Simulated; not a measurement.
# Li5CrO3: constraining the magnetisation, part 4 of 4

Aim: map the free energy of Li5CrO3 against its total moment. A free run comes first, then runs with N↑ − N↓ held fixed. We look at Li5CrO3: a small unrelaxed supercell with one substitutional d or f atom, with 9 atoms per cell. One Li of COD entry 1514088 is replaced by Cr, with no charge compensation.

DFT PBE, PAW, plane waves, scalar-relativistic. Earlier steps stand in the parts before.

### Step 6. Usual moment scaled by 0.1, free total moment

Input file input.yaml:

```yaml
crystal:
  lattice:
    - [3.6240017, 0.0, 0.0]
    - [-1.81200085, 3.13847754, 0.0]
    - [0.0, 0.0, 7.97001]
  atoms:
    - { symbol: O, position: [0.0, 0.0, 0.0] }
    - { symbol: Cr, position: [0.33333333, 0.66666667, 0.91666667], spin: 0.3 }
    - { symbol: Li, position: [0.33333333, 0.66666667, 0.41666667] }
    - { symbol: O, position: [0.66666667, 0.33333333, 0.33333333] }
    - { symbol: Li, position: [0.0, 0.0, 0.25] }
    - { symbol: Li, position: [0.0, 0.0, 0.75] }
    - { symbol: O, position: [0.33333333, 0.66666667, 0.66666667] }
    - { symbol: Li, position: [0.66666667, 0.33333333, 0.58333333] }
    - { symbol: Li, position: [0.66666667, 0.33333333, 0.08333333] }
magnetization:
  spin_polarized: true
hamiltonian:
  xc: pbe
  pseudopotentials: { kind: paw }
basis:
  ecutwfc: 420
kpoints:
  mp_grid: { grid: [4, 4, 2] }
scf:
  occupations: { method: fermi_dirac, width: 0.02 }
  lower_state_search: "off"
output:
  forces: true
  stress: true
```

Command:

```bash
$ dft run input.yaml --threads 4 --pin off --max-ram 9216MiB --backend cpu --events-out ev --progress --plain --runs-dir out
```

The program printed:

```text
[... 25 lines as in an earlier run ...]
Starting moments: Σ|m| = 0.3 μB on 1 of 9 sites
[... 2 lines as in an earlier run ...]
SCF iter   1: F=—  HF=-6108.087035 eV  |F-HF|=—  |Δ(HF+E_count)|=         —  Δρ=6.38e-2 (↑5.80e-2 ↓6.38e-2)  dr2=1.30e1  dr2_m=1.47e-2  M=0.174 μB ∫|m|=0.214 μB  β_m=0.30  ethr=3.10e-3  ⟨swp⟩=5.4  Hψ=1995  notcnv=0
preconditioner: auto → Kerker (q_TF=auto, 2.445 Å⁻¹)  [metal: Δε(μ)=0.031 eV  Ē_g=10.446 eV  σ=0.020 eV  W_gap=0.33  n_scr=24 (ndim 8)  ℏωp=21.0 eV  f_vac=0.000  D(μ)=5.03/eV (n_scr^D=50)]
[... 1 line as in an earlier run ...]
SCF iter   2: F=—  HF=-6106.756807 eV  |F-HF|=—  |Δ(HF+E_count)|=    1.33e0  Δρ=2.24e-2 (↑2.24e-2 ↓2.12e-2)  dr2=1.34e0  dr2_m=4.54e-3  M=0.322 μB ∫|m|=0.341 μB  β_m=1.00  ethr=3.10e-3  ⟨swp⟩=2.8  Hψ=1159  notcnv=0  defer=50
SCF iter   3: F=—  HF=-6106.714897 eV  |F-HF|=—  |Δ(HF+E_count)|=   4.19e-2  Δρ=1.54e-2 (↑1.54e-2 ↓1.53e-2)  dr2=7.55e-1  dr2_m=1.76e-3  M=0.316 μB ∫|m|=0.363 μB  β_m=1.00  ethr=2.85e-3  ⟨swp⟩=2.0  Hψ=759  notcnv=0  defer=54
SCF iter   4: F=—  HF=-6106.742502 eV  |F-HF|=—  |Δ(HF+E_count)|=   2.76e-2  Δρ=6.88e-3 (↑6.88e-3 ↓5.66e-3)  dr2=1.77e-1  dr2_m=1.64e-2  M=0.475 μB ∫|m|=0.515 μB  β_m=1.00  ethr=1.61e-3  ⟨swp⟩=2.0  Hψ=610  notcnv=0  defer=55
SCF iter   5: F=—  HF=-6106.733097 eV  |F-HF|=—  |Δ(HF+E_count)|=   9.40e-3  Δρ=1.29e-2 (↑9.25e-3 ↓1.29e-2)  dr2=1.01e-1  dr2_m=8.00e-2  M=0.843 μB ∫|m|=0.864 μB  β_m=1.00  ethr=3.76e-4  ⟨swp⟩=2.0  Hψ=742  notcnv=0  defer=55
SCF iter   6: F=—  HF=-6106.771549 eV  |F-HF|=—  |Δ(HF+E_count)|=   3.85e-2  Δρ=2.03e-2 (↑2.03e-2 ↓1.99e-2)  dr2=6.16e-2  dr2_m=3.18e-1  M=1.567 μB ∫|m|=1.578 μB  β_m=1.00  ethr=2.15e-4  ⟨swp⟩=2.2  Hψ=766  notcnv=0  defer=55
SCF iter   7: F=—  HF=-6106.883833 eV  |F-HF|=—  |Δ(HF+E_count)|=   1.12e-1  Δρ=1.92e-2 (↑1.92e-2 ↓1.55e-2)  dr2=4.63e-2  dr2_m=2.43e-1  M=2.126 μB ∫|m|=2.159 μB  β_m=1.00  ethr=1.31e-4  ⟨swp⟩=2.1  Hψ=1043  notcnv=0  defer=52
[... 2 lines left out ...]
SCF iter  10: F=—  HF=-6107.361844 eV  |F-HF|=—  |Δ(HF+E_count)|=   2.01e-1  Δρ=1.11e-2 (↑1.11e-2 ↓6.91e-3)  dr2=3.93e-2  dr2_m=4.68e-2  M=3.206 μB ∫|m|=3.351 μB  β_m=1.00  ethr=7.88e-5  ⟨swp⟩=2.5  Hψ=960  notcnv=0  defer=42
SCF iter  11: F=—  HF=-6107.498082 eV  |F-HF|=—  |Δ(HF+E_count)|=   1.36e-1  Δρ=1.62e-2 (↑1.62e-2 ↓8.89e-3)  dr2=7.06e-2  dr2_m=1.22e-1  M=3.688 μB ∫|m|=3.743 μB  β_m=1.00  ethr=7.88e-5  ⟨swp⟩=2.1  Hψ=780  notcnv=0  defer=42
SCF iter  12: F=—  HF=-6107.601009 eV  |F-HF|=—  |Δ(HF+E_count)|=   1.03e-1  Δρ=1.40e-2 (↑1.40e-2 ↓6.64e-3)  dr2=9.10e-2  dr2_m=6.49e-2  M=4.019 μB ∫|m|=4.043 μB  β_m=1.00  ethr=7.88e-5  ⟨swp⟩=2.3  Hψ=770  notcnv=0  defer=46
SCF iter  13: F=—  HF=-6107.698738 eV  |F-HF|=—  |Δ(HF+E_count)|=   9.77e-2  Δρ=8.72e-3 (↑8.72e-3 ↓4.60e-3)  dr2=6.59e-2  dr2_m=9.73e-3  M=4.096 μB ∫|m|=4.124 μB  β_m=0.30  ethr=7.88e-5  ⟨swp⟩=2.1  Hψ=746  notcnv=0  defer=46
Mixer restart at iter 13: flushing history
spin-set hold released at iteration 13 (site moments contracting): the magnetisation degrees of freedom join the quasi-Newton model from the next iteration; the mixer history was flushed
SCF iter  14: F=—  HF=-6107.781639 eV  |F-HF|=—  |Δ(HF+E_count)|=   8.29e-2  Δρ=7.02e-3 (↑7.02e-3 ↓4.23e-3)  dr2=2.92e-2  dr2_m=1.34e-2  M=4.177 μB ∫|m|=4.202 μB  β_m=0.65  ethr=7.88e-5  ⟨swp⟩=2.1  Hψ=771  notcnv=0  defer=46
SCF iter  15: F=—  HF=-6107.942872 eV  |F-HF|=—  |Δ(HF+E_count)|=   1.61e-1  Δρ=1.75e-2 (↑1.75e-2 ↓6.66e-3)  dr2=1.60e-1  dr2_m=1.12e-1  M=4.712 μB ∫|m|=4.724 μB  β_m=0.82  ethr=6.22e-5  ⟨swp⟩=2.6  Hψ=1040  notcnv=0  defer=46
SCF iter  16: F=—  HF=-6107.951568 eV  |F-HF|=—  |Δ(HF+E_count)|=   8.70e-3  Δρ=3.39e-3 (↑3.39e-3 ↓2.44e-3)  dr2=1.40e-2  dr2_m=5.40e-3  M=4.768 μB ∫|m|=4.781 μB  β_m=0.91  ethr=6.22e-5  ⟨swp⟩=2.6  Hψ=1083  notcnv=0  defer=44
SCF iter  17: F=—  HF=-6107.964139 eV  |F-HF|=—  |Δ(HF+E_count)|=   1.26e-2  Δρ=2.13e-3 (↑2.13e-3 ↓1.71e-3)  dr2=6.86e-3  dr2_m=2.20e-3  M=4.843 μB ∫|m|=4.857 μB  β_m=0.96  ethr=2.97e-5  ⟨swp⟩=2.2  Hψ=880  notcnv=0  defer=43
SCF iter  18: F=—  HF=-6107.970816 eV  |F-HF|=—  |Δ(HF+E_count)|=   6.68e-3  Δρ=1.25e-3 (↑1.25e-3 ↓9.47e-4)  dr2=4.30e-3  dr2_m=2.53e-4  M=4.876 μB ∫|m|=4.892 μB  β_m=0.90  ethr=1.46e-5  ⟨swp⟩=2.4  Hψ=833  notcnv=0  defer=43
SCF iter  19: F=—  HF=-6107.970382 eV  |F-HF|=—  |Δ(HF+E_count)|=   4.35e-4  Δρ=1.73e-3 (↑1.73e-3 ↓6.99e-4)  dr2=2.04e-3  dr2_m=1.15e-3  M=4.892 μB ∫|m|=4.908 μB  β_m=0.91  ethr=9.15e-6  ⟨swp⟩=2.0  Hψ=799  notcnv=0  defer=43
[... 3 lines left out ...]
SCF iter  23: F=—  HF=-6107.970167 eV  |F-HF|=—  |Δ(HF+E_count)|=   3.15e-4  Δρ=4.96e-5 (↑4.96e-5 ↓3.16e-5)  dr2=7.84e-6  dr2_m=4.78e-7  M=4.882 μB ∫|m|=4.898 μB  β_m=0.87  ethr=7.74e-8  ⟨swp⟩=2.0  Hψ=757  notcnv=0  defer=43
SCF iter  24: F=—  HF=-6107.970166 eV  |F-HF|=—  |Δ(HF+E_count)|=   8.09e-7  Δρ=4.26e-5 (↑4.26e-5 ↓2.82e-5)  dr2=4.31e-6  dr2_m=2.94e-7  M=4.882 μB ∫|m|=4.898 μB  β_m=0.77  ethr=1.67e-8  ⟨swp⟩=2.1  Hψ=704  notcnv=0  defer=43
SCF iter  25: F=—  HF=-6107.970165 eV  |F-HF|=—  |Δ(HF+E_count)|=   9.29e-7  Δρ=1.68e-5 (↑1.68e-5 ↓9.02e-6)  dr2=3.59e-7  dr2_m=8.45e-8  M=4.881 μB ∫|m|=4.898 μB  β_m=0.78  ethr=9.18e-9  ⟨swp⟩=2.0  Hψ=666  notcnv=0  defer=43
SCF iter  26: F=-6107.970165 eV  HF=-6107.970165 eV  |F-HF|=1.19e-8  |Δ(HF+E_count)|=   5.75e-8  Δρ=6.63e-6 (↑6.63e-6 ↓3.75e-6)  dr2=7.53e-8  dr2_m=1.02e-8  M=4.882 μB ∫|m|=4.898 μB  ethr=2.13e-10  ⟨swp⟩=2.0  Hψ=1576  notcnv=0
SCF 1 converged in 26 iterations: F = -6107.970165 eV  dr2 = 7.53e-8
SCF converged after 26 iterations
Magnetization: 4.8815 μB (25.9408 up, 21.0592 down)
Absolute magnetization: 4.8987 μB (∫|ρ↑−ρ↓|, with the PAW one-centre terms)
Spin contamination: 0.0189 ħ² per cell (⟨S²⟩ above its minimum at these occupations)
Per-site moments (μB) at R_I (Å): [(0.09880643585106247, 0.82190728125), (3.17426113789628, 0.8219072812500002), (0.0029540932852260915, 0.82190728125), (0.018055161641224136, 0.8219072812499999), (0.004578561868531208, 0.82190728125), (0.019664090358656263, 0.8219072812500002), (0.0641407123720734, 0.82190728125), (0.004086727258641939, 0.8219072812499999), (0.034242613146522584, 0.82190728125)]
Free energy (F): -6107.970165 eV
Harris-Foulkes:  -6107.970165 eV  (|F-HF|=1.19e-8)
Internal energy: -6107.968860 eV  (E = F + TS)
E sigma→0 (E₀):  -6107.969513 eV
Entropy (-TS):   -0.001305 eV (-0.145 meV/atom)
Fermi energy:    7.682077 eV
[... 15 lines left out: energy terms ...]
--- Forces (eV/Å), atoms counted from 1 ---
  atom   1  O      0.00000000     0.00000000     0.28471435
  atom   2  Cr     0.00000000     0.00000000     0.55537763
  atom   3  Li     0.00000000    -0.00000000    -0.11362932
  atom   4  O      0.00000000    -0.00000000     0.25000380
  atom   5  Li     0.00000000     0.00000000    -0.04093436
  atom   6  Li    -0.00000000    -0.00000000    -0.31780602
  atom   7  O     -0.00000000     0.00000000    -1.26920692
  atom   8  Li    -0.00000000     0.00000000    -0.09916323
  atom   9  Li     0.00000000    -0.00000000     0.75062915
  max |Σ_I F_I| component: 1.49e-5 eV/Å
--- Stress (GPa, compression-positive) ---
       -2.447883       0.000000      -0.000000
       -0.000000      -2.447883      -0.000000
       -0.000000       0.000000       2.030110
  P = ⅓ Tr σ = -0.9552 GPa (-9.552 kbar)
```

Wall time 19 s (4 threads of Intel Xeon at 2.50GHz (Skylake/Cascade Lake), shared host); peak memory 0.39 GiB.

Moments: Cr2 3.17 μB; total 4.88 μB per cell; the free energy is that of step 2 within 0.5 meV.

### Step 7. Energy against moment

```tsv
M (μB/cell)	above lowest (meV/cell)	moments of Cr2 (μB)	pressure (GPa)
1.00	1053	0.84	-7.3
3.00	297	2.39	-5.4
5.00	14	3.18	-1.0
```

The 5 runs of this session took 2 min in all, from 10 s to 67 s each.

M (μB), meV per cell and a bar:
```
     1.00       1053 ##############################
     3.00        297 ########
     5.00         14
```

### Step 8. Results

The summary covers parts 1 to 4.

```
               quantity                                     value
lowest fixed-moment run  M = 5.00 μB, 14 meV above the lowest run
       free runs end at          4.88 μB (0 meV), 4.88 μB (0 meV)
  cost of the largest M                14 meV per cell at 5.00 μB
```

What this shows: The curve is lowest at its point M = 5.00 μB. The free SCF ends at 4.88 μB, and no fixed run lies below it. The cell holds one magnetic atom, so antiferromagnetic orders are not tested, and they may be the real ground state. The lowest state has no gap; with open d or f shells and no U, that may be the functional's doing and not the compound's.
